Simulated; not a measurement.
# C8H16: single points with varied inputs, part 2 of 2

Gaussian basis; the settings change from run to run. Earlier steps stand in the parts before.

**7. B3LYP/def2-mTZVPP**

This run has atoms shaken by 0.03 Å.

in.yaml reads:

```yaml
crystal:
  periodic: [false, false, false]
  atoms:
    - {symbol: C, position_ang: [0.354607, -1.247408, -1.433246]}
    - {symbol: C, position_ang: [0.349624, -0.778953, 0.037674]}
    - {symbol: C, position_ang: [0.994322, -1.914447, 0.857578]}
    - {symbol: C, position_ang: [-1.081557, -0.481146, 0.562790]}
    - {symbol: C, position_ang: [-1.733756, 0.706302, -0.017766]}
    - {symbol: C, position_ang: [-0.832165, 1.977784, 0.225969]}
    - {symbol: C, position_ang: [0.483798, 1.782137, -0.349242]}
    - {symbol: C, position_ang: [1.231336, 0.540291, 0.281602]}
    - {symbol: H, position_ang: [1.360272, -1.392475, -1.820365]}
    - {symbol: H, position_ang: [-0.077100, -0.402430, -2.093033]}
    - {symbol: H, position_ang: [-0.239846, -2.083499, -1.542195]}
    - {symbol: H, position_ang: [0.974972, -1.645264, 1.908761]}
    - {symbol: H, position_ang: [2.001414, -2.091583, 0.472729]}
    - {symbol: H, position_ang: [0.466742, -2.802440, 0.721003]}
    - {symbol: H, position_ang: [-1.659095, -1.424291, 0.414574]}
    - {symbol: H, position_ang: [-0.984816, -0.377253, 1.645534]}
    - {symbol: H, position_ang: [-2.695192, 0.826473, 0.431726]}
    - {symbol: H, position_ang: [-1.897425, 0.570837, -1.055268]}
    - {symbol: H, position_ang: [-0.797052, 2.103089, 1.246524]}
    - {symbol: H, position_ang: [-1.285268, 2.850828, -0.279122]}
    - {symbol: H, position_ang: [1.165458, 2.611316, -0.078959]}
    - {symbol: H, position_ang: [0.547485, 1.693157, -1.432105]}
    - {symbol: H, position_ang: [1.344987, 0.693182, 1.333179]}
    - {symbol: H, position_ang: [2.176567, 0.354696, -0.203371]}
basis:
  gaussian: {orbitals: def2-mTZVPP}
hamiltonian: {xc: {name: B3LYP}}
output: {forces: true}
```

Launch:

```
$ dft run in.yaml --threads 5 --pin off --events-out ev --progress --plain --max-ram 66560MiB --backend cpu
```

What it wrote (excerpt; [...] marks lines left out):

```text
Functional definition: B3LYP
  name "B3LYP"
  cite "Stephens, Devlin, Chabalowski & Frisch, J. Phys. Chem. 98, 11623 (1994) doi:10.1021/j100096a001"
  cite "Becke, Phys. Rev. A 38, 3098 (1988) doi:10.1103/PhysRevA.38.3098"
  cite "Lee, Yang & Parr, Phys. Rev. B 37, 785 (1988) doi:10.1103/PhysRevB.37.785"
  cite "Vosko, Wilk & Nusair, Can. J. Phys. 58, 1200 (1980) doi:10.1139/p80-159"
[...]
2171 factors; integrals over basis functions are off by at most 1.4e-3 eV
[...]
mean field -8560.13970286 eV, -314.5793318091 hartree, gradient 3.5e-5 eV, S^2 0.000000; 0 other end points of the search recorded, 0 dependent functions left out
[...]
reference -8560.14001687 eV, -314.5793433487 hartree; 32, 32 occupied and 200, 200 virtual orbitals, 2171 factors
Total energy: -8560.14001687 eV, -314.5793433487 hartree
[...]
Atom 14 at    -1.659095    -1.424291     0.414574 Å, force    -0.029730     0.599806     0.039905 eV/Å
Atom 15 at    -0.984816    -0.377253     1.645534 Å, force    -0.110931     0.109138     0.203695 eV/Å
Atom 16 at    -2.695192     0.826473     0.431726 Å, force    -0.823656     0.321636     0.355893 eV/Å
Atom 17 at    -1.897425     0.570837    -1.055268 Å, force    -0.186809    -0.050540    -1.269174 eV/Å
Atom 18 at    -0.797052     2.103089     1.246524 Å, force     0.184944     0.717340     2.464544 eV/Å
Atom 19 at    -1.285268     2.850828    -0.279122 Å, force    -0.160669    -0.166136     0.558912 eV/Å
Atom 20 at     1.165458     2.611316    -0.078959 Å, force    -0.410530     0.153380    -0.321411 eV/Å
Atom 21 at     0.547485     1.693157    -1.432105 Å, force    -0.440571     0.068921    -0.154776 eV/Å
Atom 22 at     1.344987     0.693182     1.333179 Å, force     0.244982     0.056164     0.792737 eV/Å
Atom 23 at     2.176567     0.354696    -0.203371 Å, force     0.587821     0.253263     0.005237 eV/Å
Dipole moment:    -0.015257     0.016357     0.003141 e Å
```

It took 9.6 s on 5 threads of AMD EPYC 7R13, shared host.

Largest force 4.252 eV/Å, dipole 0.11 D.

**8. CAM-B3LYP/def2-TZVP**

in.yaml reads:

```yaml
crystal:
  periodic: [false, false, false]
  atoms:
    - {symbol: C, position_ang: [0.335172, -1.170125, -1.421439]}
    - {symbol: C, position_ang: [0.358946, -0.772314, 0.053038]}
    - {symbol: C, position_ang: [0.987147, -1.909147, 0.849655]}
    - {symbol: C, position_ang: [-1.064257, -0.524730, 0.569757]}
    - {symbol: C, position_ang: [-1.719712, 0.718500, -0.015171]}
    - {symbol: C, position_ang: [-0.859368, 1.952952, 0.213541]}
    - {symbol: C, position_ang: [0.547691, 1.750684, -0.330195]}
    - {symbol: C, position_ang: [1.189720, 0.501338, 0.256587]}
    - {symbol: H, position_ang: [1.349569, -1.359517, -1.784227]}
    - {symbol: H, position_ang: [-0.103775, -0.400072, -2.057922]}
    - {symbol: H, position_ang: [-0.246180, -2.085881, -1.562527]}
    - {symbol: H, position_ang: [1.024924, -1.666883, 1.915628]}
    - {symbol: H, position_ang: [2.009425, -2.106465, 0.513406]}
    - {symbol: H, position_ang: [0.412829, -2.833324, 0.735182]}
    - {symbol: H, position_ang: [-1.679985, -1.409850, 0.374085]}
    - {symbol: H, position_ang: [-1.017822, -0.415835, 1.661107]}
    - {symbol: H, position_ang: [-2.709218, 0.857801, 0.430690]}
    - {symbol: H, position_ang: [-1.886547, 0.584443, -1.089974]}
    - {symbol: H, position_ang: [-0.801141, 2.153922, 1.291124]}
    - {symbol: H, position_ang: [-1.323177, 2.832467, -0.243008]}
    - {symbol: H, position_ang: [1.169291, 2.623402, -0.108168]}
    - {symbol: H, position_ang: [0.508914, 1.674931, -1.422790]}
    - {symbol: H, position_ang: [1.326873, 0.651516, 1.335334]}
    - {symbol: H, position_ang: [2.190691, 0.352184, -0.163722]}
basis:
  gaussian: {orbitals: def2-TZVP}
hamiltonian: {xc: {name: CAM-B3LYP}}
output: {forces: true}
```

Launch:

```
$ dft run in.yaml --threads 5 --pin off --events-out ev --progress --plain --max-ram 66560MiB --backend cuda --devices 0, --max-vram 37GiB
```

What it wrote (excerpt; [...] marks lines left out):

```text
Functional definition: CAM-B3LYP
  name "CAM-B3LYP"
  cite "Yanai, Tew & Handy, Chem. Phys. Lett. 393, 51 (2004) doi:10.1016/j.cplett.2004.06.011"
  cite "Iikura, Tsuneda, Yanai & Hirao, J. Chem. Phys. 115, 3540 (2001) doi:10.1063/1.1383587"
  cite "Becke, Phys. Rev. A 38, 3098 (1988) doi:10.1103/PhysRevA.38.3098"
  cite "Lee, Yang & Parr, Phys. Rev. B 37, 785 (1988) doi:10.1103/PhysRevB.37.785"
  cite "Vosko, Wilk & Nusair, Can. J. Phys. 58, 1200 (1980) doi:10.1139/p80-159"
[...]
  # Exact exchange under (alpha + beta erf(omega r))/r, Becke's under what is left of 1/r.
[...]
2144 factors; their error is unknown
648 factors; integrals over basis functions are off by at most 1.1e-5 eV
[...]
mean field -8555.88385575 eV, -314.4229323123 hartree, gradient 7.9e-5 eV, S^2 0.000000; 0 other end points of the search recorded, 0 dependent functions left out
[...]
Atom 14 at    -1.679985    -1.409850     0.374085 Å, force     0.033011     0.061784     0.014096 eV/Å
Atom 15 at    -1.017822    -0.415835     1.661107 Å, force    -0.015616    -0.008319    -0.074621 eV/Å
Atom 16 at    -2.709218     0.857801     0.430690 Å, force     0.061509    -0.005979    -0.026051 eV/Å
Atom 17 at    -1.886547     0.584443    -1.089974 Å, force     0.001372     0.014453     0.079049 eV/Å
Atom 18 at    -0.801141     2.153922     1.291124 Å, force    -0.007512    -0.005112    -0.070848 eV/Å
Atom 19 at    -1.323177     2.832467    -0.243008 Å, force     0.028457    -0.053923     0.028162 eV/Å
Atom 20 at     1.169291     2.623402    -0.108168 Å, force    -0.040257    -0.052303    -0.011913 eV/Å
Atom 21 at     0.508914     1.674931    -1.422790 Å, force     0.006299     0.016698     0.078353 eV/Å
Atom 22 at     1.326873     0.651516     1.335334 Å, force    -0.000901    -0.001608    -0.076671 eV/Å
Atom 23 at     2.190691     0.352184    -0.163722 Å, force    -0.063531     0.017858     0.027523 eV/Å
Dipole moment:    -0.011290     0.023911    -0.002921 e Å
```

Run time: 13 s. Hardware: 1 × H100 (card shared with other runs) with 5 threads of AMD EPYC 7R13, shared host.

Largest force 0.164 eV/Å, dipole 0.13 D.

**9. B2GP-PLYP/def2-SVPD**

Options: a point charge of 2.00 e beside it.

in.yaml, as its differences from that of step 8:

```diff
@@ -28,4 +28,3 @@
 basis:
-  gaussian: {orbitals: def2-TZVP}
-hamiltonian: {xc: {name: CAM-B3LYP}}
-output: {forces: true}
+  gaussian: {orbitals: def2-SVPD, point_charges: [{charge: 2.00, position_ang: [7.150, 0.832, -0.287]}]}
+hamiltonian: {xc: {name: B2GP-PLYP}}
```

Launched as before.

What it wrote (excerpt; [...] marks lines left out):

```text
Functional definition: B2GP-PLYP
  name "B2GP-PLYP"
  cite "Karton, Tarnopolsky, Lamère, Schatz & Martin, J. Phys. Chem. A 112, 12868 (2008) doi:10.1021/jp801805p"
  cite "Becke, Phys. Rev. A 38, 3098 (1988) doi:10.1103/PhysRevA.38.3098"
  cite "Lee, Yang & Parr, Phys. Rev. B 37, 785 (1988) doi:10.1103/PhysRevB.37.785"
[...]
2880 factors; integrals over basis functions are off by at most 1.0e-3 eV
[...]
mean field -8526.91568766 eV, -313.3583717705 hartree, gradient 1.3e-6 eV, S^2 0.000000; 0 other end points of the search recorded, 0 dependent functions left out
8 core orbitals not correlated: weight in the atoms' cores, before any rotation towards them, 1.000 or more for the frozen orbitals, at most 0.000 for the correlated occupied ones
reference -8526.91584881 eV, -313.3583776924 hartree; 24, 24 occupied and 256, 256 virtual orbitals, 2880 factors
second order -37.82964003 eV of doubles, -0.00000000 eV of singles
Total energy: -8540.53451921 eV, -313.8588545989 hartree
```

It took 13 s on 1 × H100 (card shared with other runs) with 5 threads of AMD EPYC 7R13, shared host; peak host memory 1.7 GiB.

**10. MP2/aug-cc-pVTZ**

Set apart from the defaults: charge +1, multiplicity 2, restricted open-shell orbitals, atoms shaken by 0.15 Å, a grid of angular degree 23, the search for lower states set to off.

in.yaml reads:

```yaml
crystal:
  periodic: [false, false, false]
  atoms:
    - {symbol: C, position_ang: [0.420744, -1.334764, -1.466485]}
    - {symbol: C, position_ang: [0.343247, -0.798655, -0.063226]}
    - {symbol: C, position_ang: [1.139861, -1.991209, 1.037855]}
    - {symbol: C, position_ang: [-0.934815, -0.459632, 0.299246]}
    - {symbol: C, position_ang: [-2.065269, 0.694984, 0.168896]}
    - {symbol: C, position_ang: [-1.111042, 1.973698, 0.114691]}
    - {symbol: C, position_ang: [0.688802, 1.430754, -0.247487]}
    - {symbol: C, position_ang: [1.132040, 0.502413, -0.006791]}
    - {symbol: H, position_ang: [1.531201, -1.515944, -1.907475]}
    - {symbol: H, position_ang: [-0.150381, -0.472159, -2.021436]}
    - {symbol: H, position_ang: [-0.162941, -2.016169, -1.599837]}
    - {symbol: H, position_ang: [0.953209, -1.551651, 1.822057]}
    - {symbol: H, position_ang: [1.928578, -2.105365, 0.605277]}
    - {symbol: H, position_ang: [0.296222, -2.873142, 0.852315]}
    - {symbol: H, position_ang: [-1.968876, -1.348011, 0.444425]}
    - {symbol: H, position_ang: [-1.007558, -0.398824, 1.595572]}
    - {symbol: H, position_ang: [-2.606789, 0.767348, 0.463061]}
    - {symbol: H, position_ang: [-1.918369, 0.562233, -0.928332]}
    - {symbol: H, position_ang: [-0.640223, 1.975070, 1.491112]}
    - {symbol: H, position_ang: [-1.272107, 2.688158, -0.114293]}
    - {symbol: H, position_ang: [1.327694, 2.993522, -0.167402]}
    - {symbol: H, position_ang: [0.478210, 1.232668, -1.471520]}
    - {symbol: H, position_ang: [1.173623, 0.591801, 1.762063]}
    - {symbol: H, position_ang: [1.965434, 0.770283, -0.218984]}
basis:
  gaussian: {orbitals: aug-cc-pVTZ, final_grid: {core_spheres: 8, valence_spheres: 7, degree: 23}}
total_charge: 1
magnetization: {spin_polarized: false, initial_magnetization: 1}
hamiltonian: {xc: {name: HF}}
correlation: {method: mp2}
scf: {lower_state_search: off}
```

The command is unchanged.

What it wrote (excerpt; [...] marks lines left out):

```text
Functional definition: HF
  name "HF"
  cite "Fock, Z. Phys. 61, 126 (1930) doi:10.1007/BF01340294"
  parent pbe
[...]
4090 factors; integrals over basis functions are off by at most 1.3e-3 eV
[...]
mean field -8452.90370504 eV, -310.6384815763 hartree, gradient 2.0e-6 eV, S^2 0.750000; 0 other end points of the search recorded, 0 dependent functions left out
8 core orbitals not correlated: weight in the atoms' cores, before any rotation towards them, 1.000 or more for the frozen orbitals, at most 0.000 for the correlated occupied ones
reference -8452.90370504 eV, -310.6384815763 hartree; 24, 23 occupied and 704, 705 virtual orbitals, 4090 factors
second order -39.56394557 eV of doubles, -0.02895281 eV of singles
Total energy: -8492.49660341 eV, -312.0934937544 hartree
Checks for a lower state left out: stability, starts, cluster_reference, orbital_swaps, neighbouring_geometries, increment
```

It took 23 s on 1 × H100 (card shared with other runs) with 5 threads of AMD EPYC 7R13, shared host; peak host memory 1.3 GiB.

**11. All runs side by side**

| level | charge | multiplicity | geometry | functions | energy (eV) | time |
| --- | --- | --- | --- | --- | --- | --- |
| LC-wPBE/ANO-RCC-VTZP | 1 | 2 | relaxed | 464 | -8549.398 | 1.8 min |
| PBE-QIDH/x2c-TZVPPall | 0 | 1 | relaxed | 472 | -8552.905 | 16 s |
| revPBE0/def2-mTZVPP | 0 | 1 | relaxed | 232 | -8558.542 | 11 s |
| wB97M-V/aug-cc-pVTZ | -1 | 2 | shaken | 736 | -8554.720 | 7 min |
| PBE0-DH/6-31++G** | 0 | 1 | relaxed | 248 | -8548.193 | 17 s |
| B3LYP/def2-mTZVPP | 0 | 1 | shaken | 232 | -8560.140 | 9.6 s |
| CAM-B3LYP/def2-TZVP | 0 | 1 | relaxed | 344 | -8555.884 | 13 s |
| B2GP-PLYP/def2-SVPD | 0 | 1 | relaxed, point charge | 288 | -8540.535 | 13 s |
| MP2/aug-cc-pVTZ | 1 | 2 | shaken | 736 | -8492.497 | 23 s |

**12. Outcome**

What follows sums up all 2 parts.

| quantity | value |
| --- | --- |
| runs | 9 |
| quickest | B3LYP/def2-mTZVPP, 9.6 s |
| slowest | wB97M-V/aug-cc-pVTZ, 7 min |
| spread of total energies, same state and geometry | 10.3 eV |
| dipole, same state and geometry | 0.10 to 0.13 D |

In words: Run time spans a factor of 44, from B3LYP/def2-mTZVPP to wB97M-V/aug-cc-pVTZ. The jobs differ in tasks and options as well as level. Total energies at one charge and spin differ by 10 eV between levels, so only differences within one level mean anything. At the PBE0-D4/def2-TZVP geometry and in the same state, runs without warnings or point charges leave forces up to 0.16 eV/Å (CAM-B3LYP/def2-TZVP), against 4.3 eV/Å where the atoms were moved.
